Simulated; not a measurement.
# CH3FSSe: a spread of methods and bases

How do the results and run time of CH3FSSe respond when the settings are drawn wide?

Program: an electronic-structure code, Gaussian basis. Level of theory: the settings change from run to run. These are calculated values, not measurements.

### Step 1. The molecule

An earlier PBE0-D4 in a triple-zeta def2 set relaxation fixed the geometry.

7 atoms, charge 0, spin multiplicity 1.

Atoms are counted from 1 here; the program's logs count them from 0.

Bond lengths: F1–C2 1.369 Å, C2–S3 1.792 Å, C2–Se4 1.957 Å, C2–H5 1.089 Å, S3–H6 1.343 Å, Se4–H7 1.470 Å. Angles: F1–C2–S3 112.4°, F1–C2–Se4 110.7°, F1–C2–H5 107.5°, S3–C2–Se4 106.1°, S3–C2–H5 110.6°, Se4–C2–H5 109.5°, C2–S3–H6 95.9°, C2–Se4–H7 92.8°.

### Step 2. BHLYP/x2c-TZVPPall

Set apart from the defaults: coordinates scaled by 1.12, the search for lower states set to full.

The input, in.yaml:

```yaml
crystal:
  periodic: [false, false, false]
  atoms:
    - {symbol: F, position_ang: [0.209410, -1.643184, -0.185222]}
    - {symbol: C, position_ang: [-0.027769, -0.154284, 0.094768]}
    - {symbol: S, position_ang: [1.575535, 0.736418, 0.910028]}
    - {symbol: Se, position_ang: [-0.440684, 0.926806, -1.766841]}
    - {symbol: H, position_ang: [-0.990746, -0.069270, 0.837895]}
    - {symbol: H, position_ang: [1.280226, 0.321205, 2.325855]}
    - {symbol: H, position_ang: [-1.537429, -0.193738, -2.267779]}
basis:
  gaussian: {orbitals: x2c-TZVPPall}
hamiltonian: {xc: {name: BHLYP}}
scf: {lower_state_search: full}
output: {forces: true}
```

Launch:

```console
> dft run in.yaml --threads 2 --pin off --events-out ev --progress --plain --max-ram 4352MiB
```

Log:

```text
Functional definition: BHLYP
  name "BHLYP"
  cite "Becke, J. Chem. Phys. 98, 1372 (1993) doi:10.1063/1.464304"
  cite "Becke, Phys. Rev. A 38, 3098 (1988) doi:10.1103/PhysRevA.38.3098"
  cite "Lee, Yang & Parr, Phys. Rev. B 37, 785 (1988) doi:10.1103/PhysRevB.37.785"
  parameter a = 0.5
  exchange = (1 - a)*b88_x + a*exact_x
  correlation = lyp_c
1343 factors; their error is unknown
mean field evaluation 1: about -80785.7260 eV, gradient 2.8e1 eV
mean field evaluation 2: about -80785.1429 eV, gradient 3.8e1 eV
mean field evaluation 4: about -80787.1501 eV, gradient 1.9e0 eV
mean field evaluation 8: about -80787.1605 eV, gradient 3.2e-2 eV
mean field evaluation 16: about -80787.8302 eV, gradient 2.7e-4 eV
mean field -80787.83016640 eV, -2968.8979986571 hartree, gradient 1.3e-5 eV, S^2 0.000000; 0 other end points of the search recorded, 0 dependent functions left out
the calculation of the forces begins
reference -80787.83033261 eV, -2968.8980047653 hartree; 34, 34 occupied and 160, 160 virtual orbitals, 1343 factors
Total energy: -80787.83033261 eV, -2968.8980047653 hartree
Relativity: scalar
Atom 0 at     0.209410    -1.643184    -0.185222 Å, force    -0.644480     4.481150     0.837429 eV/Å
Atom 1 at    -0.027769    -0.154284     0.094768 Å, force    -0.366928    -0.965911     0.441922 eV/Å
Atom 2 at     1.575535     0.736418     0.910028 Å, force    -3.041479    -2.373857     1.509185 eV/Å
Atom 3 at    -0.440684     0.926806    -1.766841 Å, force    -1.242586    -3.349981     1.508590 eV/Å
Atom 4 at    -0.990746    -0.069270     0.837895 Å, force     2.889056    -0.467794    -2.226798 eV/Å
Atom 5 at     1.280226     0.321205     2.325855 Å, force     0.533343     0.810024    -2.959740 eV/Å
Atom 6 at    -1.537429    -0.193738    -2.267779 Å, force     1.873074     1.866370     0.889412 eV/Å
Dipole moment:    -0.279204     0.237247     0.230537 e Å
```

Run time: 12 s. Hardware: 2 threads of Intel Xeon at 2.50GHz, shared host; peak memory 0.53 GiB.

Largest force 4.604 eV/Å, dipole 2.08 D.

### Step 3. r2SCAN/def2-TZVPD

This run has charge +1, multiplicity 2, finite nuclei, relativity set to none.

The input, in.yaml:

```yaml
crystal:
  periodic: [false, false, false]
  atoms:
    - {symbol: F, position_ang: [0.186973, -1.467129, -0.165376]}
    - {symbol: C, position_ang: [-0.024793, -0.137754, 0.084614]}
    - {symbol: S, position_ang: [1.406728, 0.657516, 0.812525]}
    - {symbol: Se, position_ang: [-0.393467, 0.827506, -1.577536]}
    - {symbol: H, position_ang: [-0.884595, -0.061848, 0.748120]}
    - {symbol: H, position_ang: [1.143059, 0.286790, 2.076656]}
    - {symbol: H, position_ang: [-1.372704, -0.172981, -2.024803]}
basis:
  gaussian: {orbitals: def2-TZVPD, nuclear_model: gaussian}
total_charge: 1
magnetization: {spin_polarized: true, initial_magnetization: 1}
hamiltonian: {xc: {name: r2SCAN}, pseudopotentials: {relativity: none}}
```

Launched as before.

Log, cut to the lines that bear on the results:

```text
Functional definition: r2SCAN
  name "r2SCAN"
  cite "Furness, Kaplan, Ning, Perdew & Sun, J. Phys. Chem. Lett. 11, 8208 (2020) doi:10.1021/acs.jpclett.0c02405"
  cite "Furness, Kaplan, Ning, Perdew & Sun, J. Phys. Chem. Lett. 11, 9248 (2020) doi:10.1021/acs.jpclett.0c03077"
  parent r2scan
[...]
1240 factors; their error is unknown
[...]
mean field -79977.03283796 eV, -2939.1017464150 hartree, gradient 5.8e-5 eV, S^2 0.755290; 3 other end points of the search recorded, 0 dependent functions left out
reference -79977.03285532 eV, -2939.1017470531 hartree; 34, 33 occupied and 173, 174 virtual orbitals, 1240 factors
Total energy: -79977.03285532 eV, -2939.1017470531 hartree
```

Run time: 60 s. Hardware: 2 threads of Intel Xeon at 2.50GHz, shared host; peak memory 0.64 GiB.

⟨S²⟩ 0.755.

### Step 4. B2GP-PLYP/6-31G

Options: atoms shaken by 0.03 Å, density fitting with def2-universal-jkfit, a grid of angular degree 23, relativity set to none, high accuracy.

The input, in.yaml:

```yaml
crystal:
  periodic: [false, false, false]
  atoms:
    - {symbol: F, position_ang: [0.175051, -1.481151, -0.201633]}
    - {symbol: C, position_ang: [-0.078547, -0.118353, 0.081886]}
    - {symbol: S, position_ang: [1.373627, 0.683382, 0.841424]}
    - {symbol: Se, position_ang: [-0.367700, 0.883992, -1.591962]}
    - {symbol: H, position_ang: [-0.898194, -0.055150, 0.772822]}
    - {symbol: H, position_ang: [1.108468, 0.263120, 2.060988]}
    - {symbol: H, position_ang: [-1.356129, -0.199082, -2.034801]}
basis:
  gaussian: {orbitals: 6-31G, fitting: {mean_field: def2-universal-jkfit}, final_grid: {core_spheres: 8, valence_spheres: 7, degree: 23}}
hamiltonian: {xc: {name: B2GP-PLYP}, pseudopotentials: {relativity: none}}
accuracy: high
```

Launched as before.

Log, cut to the lines that bear on the results:

```text
Functional definition: B2GP-PLYP
  name "B2GP-PLYP"
  cite "Karton, Tarnopolsky, Lamère, Schatz & Martin, J. Phys. Chem. A 112, 12868 (2008) doi:10.1021/jp801805p"
  cite "Becke, Phys. Rev. A 38, 3098 (1988) doi:10.1103/PhysRevA.38.3098"
  cite "Lee, Yang & Parr, Phys. Rev. B 37, 785 (1988) doi:10.1103/PhysRevB.37.785"
[...]
600 factors; integrals over basis functions are off by at most 7.8e-2 eV
[...]
mean field -79942.80350793 eV, -2937.8438417379 hartree, gradient 4.6e-8 eV, S^2 0.000000; 0 other end points of the search recorded, 0 dependent functions left out
16 core orbitals not correlated: weight in the atoms' cores, before any rotation towards them, 1.000 or more for the frozen orbitals, at most 0.000 for the correlated occupied ones
reference -79942.80352441 eV, -2937.8438423438 hartree; 18, 18 occupied and 32, 32 virtual orbitals, 600 factors
second order -14.66216637 eV of doubles, -0.00000000 eV of singles
Total energy: -79948.08190430 eV, -2938.0378192270 hartree
```

Wall time 2.1 s (2 threads of Intel Xeon at 2.50GHz, shared host).

### Step 5. B3LYP5/6-31G*

Options: high accuracy, the search for lower states set to light.

The input, in.yaml:

```yaml
crystal:
  periodic: [false, false, false]
  atoms:
    - {symbol: F, position_ang: [0.186973, -1.467129, -0.165376]}
    - {symbol: C, position_ang: [-0.024793, -0.137754, 0.084614]}
    - {symbol: S, position_ang: [1.406728, 0.657516, 0.812525]}
    - {symbol: Se, position_ang: [-0.393467, 0.827506, -1.577536]}
    - {symbol: H, position_ang: [-0.884595, -0.061848, 0.748120]}
    - {symbol: H, position_ang: [1.143059, 0.286790, 2.076656]}
    - {symbol: H, position_ang: [-1.372704, -0.172981, -2.024803]}
basis:
  gaussian: {orbitals: "6-31G*"}
hamiltonian: {xc: {name: B3LYP5}}
accuracy: high
scf: {lower_state_search: light}
output: {forces: true}
```

The command is unchanged.

Log, cut to the lines that bear on the results:

```text
Functional definition: B3LYP5
  name "B3LYP5"
  cite "Stephens, Devlin, Chabalowski & Frisch, J. Phys. Chem. 98, 11623 (1994) doi:10.1021/j100096a001"
  cite "Becke, Phys. Rev. A 38, 3098 (1988) doi:10.1103/PhysRevA.38.3098"
  cite "Lee, Yang & Parr, Phys. Rev. B 37, 785 (1988) doi:10.1103/PhysRevB.37.785"
  cite "Vosko, Wilk & Nusair, Can. J. Phys. 58, 1200 (1980) doi:10.1139/p80-159"
[...]
1835 factors; integrals over basis functions are off by at most 4.3e-9 eV
[...]
mean field -79972.66956228 eV, -2938.9413989914 hartree, gradient 5.7e-8 eV, S^2 0.000000; 0 other end points of the search recorded, 0 dependent functions left out
[...]
reference -79972.66959656 eV, -2938.9414002511 hartree; 34, 34 occupied and 56, 56 virtual orbitals, 1835 factors
Total energy: -79972.66959656 eV, -2938.9414002511 hartree
Atom 0 at     0.186973    -1.467129    -0.165376 Å, force     0.056749    -0.343017    -0.065786 eV/Å
Atom 1 at    -0.024793    -0.137754     0.084614 Å, force    -0.383796    -0.165129     0.143272 eV/Å
Atom 2 at     1.406728     0.657516     0.812525 Å, force     0.566883     0.307943     0.147754 eV/Å
Atom 3 at    -0.393467     0.827506    -1.577536 Å, force     0.035133     0.438281    -0.387814 eV/Å
Atom 4 at    -0.884595    -0.061848     0.748120 Å, force    -0.079161     0.020105     0.061991 eV/Å
Atom 5 at     1.143059     0.286790     2.076656 Å, force    -0.010097    -0.052383     0.201721 eV/Å
Atom 6 at    -1.372704    -0.172981    -2.024803 Å, force    -0.185712    -0.205800    -0.101137 eV/Å
Dipole moment:    -0.301127    -0.033811     0.291746 e Å
```

Wall time 13 s (2 threads of Intel Xeon at 2.50GHz, shared host); peak memory 0.33 GiB.

Largest force 0.662 eV/Å, dipole 2.02 D.

### Step 6. r2SCAN50/def2-mTZVP

Set apart from the defaults: coordinates scaled by 1.25, relativity set to none.

The input, in.yaml:

```yaml
crystal:
  periodic: [false, false, false]
  atoms:
    - {symbol: F, position_ang: [0.233716, -1.833911, -0.206721]}
    - {symbol: C, position_ang: [-0.030992, -0.172192, 0.105767]}
    - {symbol: S, position_ang: [1.758410, 0.821895, 1.015657]}
    - {symbol: Se, position_ang: [-0.491834, 1.034382, -1.971920]}
    - {symbol: H, position_ang: [-1.105743, -0.077310, 0.935150]}
    - {symbol: H, position_ang: [1.428823, 0.358488, 2.595820]}
    - {symbol: H, position_ang: [-1.715880, -0.216226, -2.531004]}
basis:
  gaussian: {orbitals: def2-mTZVP}
hamiltonian: {xc: {name: r2SCAN50}, pseudopotentials: {relativity: none}}
output: {forces: true}
```

The command is unchanged.

Log, cut to the lines that bear on the results:

```text
Functional definition: r2SCAN50
  name "r2SCAN50"
  cite "Bursch, Neugebauer, Ehlert & Grimme, J. Chem. Phys. 156, 134105 (2022) doi:10.1063/5.0086040"
  cite "Furness, Kaplan, Ning, Perdew & Sun, J. Phys. Chem. Lett. 11, 8208 (2020) doi:10.1021/acs.jpclett.0c02405"
  cite "Furness, Kaplan, Ning, Perdew & Sun, J. Phys. Chem. Lett. 11, 9248 (2020) doi:10.1021/acs.jpclett.0c03077"
  parent r2scan
[...]
950 factors; integrals over basis functions are off by at most 1.0e-3 eV
[...]
mean field -79977.03636352 eV, -2939.1018759770 hartree, gradient 4.0e-5 eV, S^2 0.000000; 0 other end points of the search recorded, 0 dependent functions left out
[...]
reference -79977.03636989 eV, -2939.1018762112 hartree; 34, 34 occupied and 71, 71 virtual orbitals, 950 factors
Total energy: -79977.03636989 eV, -2939.1018762112 hartree
Atom 0 at     0.233716    -1.833911    -0.206721 Å, force    -0.905213     5.809814     1.134871 eV/Å
Atom 1 at    -0.030992    -0.172192     0.105767 Å, force    -0.614743    -1.264674     0.637933 eV/Å
Atom 2 at     1.758410     0.821895     1.015657 Å, force    -3.977211    -3.078945     2.170061 eV/Å
Atom 3 at    -0.491834     1.034382    -1.971920 Å, force    -1.757637    -4.452078     1.883551 eV/Å
Atom 4 at    -1.105743    -0.077310     0.935150 Å, force     3.942622    -0.661989    -3.022786 eV/Å
Atom 5 at     1.428823     0.358488     2.595820 Å, force     0.732460     1.091875    -4.032345 eV/Å
Atom 6 at    -1.715880    -0.216226    -2.531004 Å, force     2.579722     2.555998     1.228713 eV/Å
Dipole moment:    -0.379830     0.407797     0.254773 e Å
```

Wall time 8.1 s (2 threads of Intel Xeon at 2.50GHz, shared host).

Largest force 5.988 eV/Å, dipole 2.94 D.

### Step 7. PBE/cc-pVDZ

Set apart from the defaults: a grid of angular degree 23, a point charge of 1.00 e beside it, D4 dispersion.

The input, in.yaml:

```yaml
crystal:
  periodic: [false, false, false]
  atoms:
    - {symbol: F, position_ang: [0.186973, -1.467129, -0.165376]}
    - {symbol: C, position_ang: [-0.024793, -0.137754, 0.084614]}
    - {symbol: S, position_ang: [1.406728, 0.657516, 0.812525]}
    - {symbol: Se, position_ang: [-0.393467, 0.827506, -1.577536]}
    - {symbol: H, position_ang: [-0.884595, -0.061848, 0.748120]}
    - {symbol: H, position_ang: [1.143059, 0.286790, 2.076656]}
    - {symbol: H, position_ang: [-1.372704, -0.172981, -2.024803]}
basis:
  gaussian: {orbitals: cc-pVDZ, final_grid: {core_spheres: 8, valence_spheres: 7, degree: 23}, point_charges: [{charge: 1.00, position_ang: [4.620, 0.775, 0.216]}]}
hamiltonian: {xc: {name: PBE}, dispersion: d4}
output: {forces: true}
```

The command is unchanged.

Log, cut to the lines that bear on the results:

```text
Functional definition: PBE
  name "PBE"
  cite "Perdew, Burke & Ernzerhof, Phys. Rev. Lett. 77, 3865 (1996) doi:10.1103/PhysRevLett.77.3865"
  parent pbe
[...]
1125 factors; their error is unknown
[...]
mean field -79968.55363149 eV, -2938.7901413249 hartree, gradient 4.8e-5 eV, S^2 0.000000; 0 other end points of the search recorded, 0 dependent functions left out
[...]
reference -79968.55366616 eV, -2938.7901425990 hartree; 34, 34 occupied and 54, 54 virtual orbitals, 1125 factors
Total energy: -79968.71943063 eV, -2938.7962343306 hartree
Atom 0 at     0.186973    -1.467129    -0.165376 Å, force     0.177037    -0.493447    -0.024373 eV/Å
Atom 1 at    -0.024793    -0.137754     0.084614 Å, force    -0.388932    -0.491607    -0.660809 eV/Å
Atom 2 at     1.406728     0.657516     0.812525 Å, force     1.002670     0.644923    -0.030302 eV/Å
Atom 3 at    -0.393467     0.827506    -1.577536 Å, force     0.203883     0.675825    -0.358098 eV/Å
Atom 4 at    -0.884595    -0.061848     0.748120 Å, force    -0.381176     0.178008     0.526741 eV/Å
Atom 5 at     1.143059     0.286790     2.076656 Å, force    -0.029835    -0.137495     0.635036 eV/Å
Atom 6 at    -1.372704    -0.172981    -2.024803 Å, force    -0.227843    -0.315713    -0.084380 eV/Å
Dipole moment:    -0.647074    -0.097168     0.153323 e Å
```

Run time: 1.6 s. Hardware: 2 threads of Intel Xeon at 2.50GHz, shared host.

Largest force 1.193 eV/Å, dipole 3.23 D.

### Step 8. revPBE0/def2-SVPD

This run has multiplicity 3.

Edit in.yaml of step 7 so:

```diff
@@ -11,4 +11,5 @@
 basis:
-  gaussian: {orbitals: cc-pVDZ, final_grid: {core_spheres: 8, valence_spheres: 7, degree: 23}, point_charges: [{charge: 1.00, position_ang: [4.620, 0.775, 0.216]}]}
-hamiltonian: {xc: {name: PBE}, dispersion: d4}
+  gaussian: {orbitals: def2-SVPD}
+magnetization: {spin_polarized: true, initial_magnetization: 2}
+hamiltonian: {xc: {name: revPBE0}}
 output: {forces: true}
```

The command is unchanged.

Log, cut to the lines that bear on the results:

```text
Functional definition: revPBE0
  name "revPBE0"
  cite "Zhang & Yang, Phys. Rev. Lett. 80, 890 (1998) doi:10.1103/PhysRevLett.80.890"
  cite "Adamo & Barone, J. Chem. Phys. 110, 6158 (1999) doi:10.1063/1.478522"
  cite "Perdew, Burke & Ernzerhof, Phys. Rev. Lett. 77, 3865 (1996) doi:10.1103/PhysRevLett.77.3865"
[...]
1298 factors; integrals over basis functions are off by at most 1.2e-3 eV
[...]
mean field -79961.16418736 eV, -2938.5185842616 hartree, gradient 5.6e-5 eV, S^2 2.005142; 4 other end points of the search recorded, 0 dependent functions left out
[...]
reference -79961.16424707 eV, -2938.5185864560 hartree; 35, 33 occupied and 100, 102 virtual orbitals, 1298 factors
Total energy: -79961.16424707 eV, -2938.5185864560 hartree
Atom 0 at     0.186973    -1.467129    -0.165376 Å, force     0.025117    -0.548606    -0.164345 eV/Å
Atom 1 at    -0.024793    -0.137754     0.084614 Å, force     0.168795    -1.968547     2.176997 eV/Å
Atom 2 at     1.406728     0.657516     0.812525 Å, force     0.357871     0.520763    -0.291167 eV/Å
Atom 3 at    -0.393467     0.827506    -1.577536 Å, force     1.043671     3.780110    -2.798612 eV/Å
Atom 4 at    -0.884595    -0.061848     0.748120 Å, force    -0.538880     0.060229     0.400780 eV/Å
Atom 5 at     1.143059     0.286790     2.076656 Å, force    -0.134315    -0.189278     0.205062 eV/Å
Atom 6 at    -1.372704    -0.172981    -2.024803 Å, force    -0.922259    -1.654670     0.471286 eV/Å
Dipole moment:    -0.291900     0.053164     0.160661 e Å
```

Run time: 19 s. Hardware: 2 threads of Intel Xeon at 2.50GHz, shared host; peak memory 0.47 GiB.

Largest force 4.818 eV/Å, dipole 1.62 D, ⟨S²⟩ 2.005.

### Step 9. rPW86-PBE/def2-TZVP

Options: charge -1, multiplicity 2.

Edit in.yaml of step 8 so:

```diff
@@ -11,5 +11,6 @@
 basis:
-  gaussian: {orbitals: def2-SVPD}
-magnetization: {spin_polarized: true, initial_magnetization: 2}
-hamiltonian: {xc: {name: revPBE0}}
+  gaussian: {orbitals: def2-TZVP}
+total_charge: -1
+magnetization: {spin_polarized: true, initial_magnetization: 1}
+hamiltonian: {xc: {name: rPW86-PBE}}
 output: {forces: true}
```

Same command.

Log, cut to the lines that bear on the results:

```text
Functional definition: rPW86-PBE
  name "rPW86-PBE"
  cite "Murray, Lee & Langreth, J. Chem. Theory Comput. 5, 2754 (2009) doi:10.1021/ct900365q"
  cite "Perdew, Burke & Ernzerhof, Phys. Rev. Lett. 77, 3865 (1996) doi:10.1103/PhysRevLett.77.3865"
  parent pbe
[...]
1116 factors; their error is unknown
[...]
mean field -80027.60635687 eV, -2940.9602889552 hartree, gradient 4.0e-5 eV, S^2 0.751622; 3 other end points of the search recorded, 0 dependent functions left out
[...]
reference -80027.60645565 eV, -2940.9602925851 hartree; 35, 34 occupied and 130, 131 virtual orbitals, 1116 factors
Total energy: -80027.60645565 eV, -2940.9602925851 hartree
Atom 0 at     0.186973    -1.467129    -0.165376 Å, force     0.282501    -1.894105    -0.267961 eV/Å
Atom 1 at    -0.024793    -0.137754     0.084614 Å, force    -0.612110     0.298692     0.813800 eV/Å
Atom 2 at     1.406728     0.657516     0.812525 Å, force     1.477693     1.516807    -1.621534 eV/Å
Atom 3 at    -0.393467     0.827506    -1.577536 Å, force     1.516531     2.449980    -1.018865 eV/Å
Atom 4 at    -0.884595    -0.061848     0.748120 Å, force    -0.560332    -0.128163     0.623348 eV/Å
Atom 5 at     1.143059     0.286790     2.076656 Å, force    -0.878850    -0.838651     1.378572 eV/Å
Atom 6 at    -1.372704    -0.172981    -2.024803 Å, force    -1.225433    -1.404560     0.092640 eV/Å
Dipole moment:    -0.177698    -0.027923    -0.157204 e Å
```

Wall time 22 s (2 threads of Intel Xeon at 2.50GHz, shared host); peak memory 0.37 GiB.

Largest force 3.056 eV/Å, ⟨S²⟩ 0.752.

### Step 10. All runs side by side

| level | charge | multiplicity | geometry | functions | energy (eV) | time |
| --- | --- | --- | --- | --- | --- | --- |
| BHLYP/x2c-TZVPPall | 0 | 1 | scaled | 194 | -80787.830 | 12 s |
| r2SCAN/def2-TZVPD | 1 | 2 | relaxed | 207 | -79977.033 | 60 s |
| B2GP-PLYP/6-31G | 0 | 1 | shaken | 66 | -79948.082 | 2.1 s |
| B3LYP5/6-31G* | 0 | 1 | relaxed | 90 | -79972.670 | 13 s |
| r2SCAN50/def2-mTZVP | 0 | 1 | scaled | 105 | -79977.036 | 8.1 s |
| PBE/cc-pVDZ | 0 | 1 | relaxed, point charge | 88 | -79968.719 | 1.6 s |
| revPBE0/def2-SVPD | 0 | 3 | relaxed | 135 | -79961.164 | 19 s |
| rPW86-PBE/def2-TZVP | -1 | 2 | relaxed | 165 | -80027.606 | 22 s |

### Step 11. Results

```
quantity                    value
    runs                        8
quickest       PBE/cc-pVDZ, 1.6 s
 slowest  r2SCAN/def2-TZVPD, 60 s
```

In words: The runs differ in state or geometry as well as level, so their energies can't be set against each other. r2SCAN/def2-TZVPD took 38 times as long as PBE/cc-pVDZ. The jobs differ in tasks and options as well as level. At the PBE0-D4/def2-TZVP geometry and in the same state, runs without warnings or point charges leave forces up to 0.66 eV/Å (B3LYP5/6-31G*), against 6.0 eV/Å where the atoms were moved.
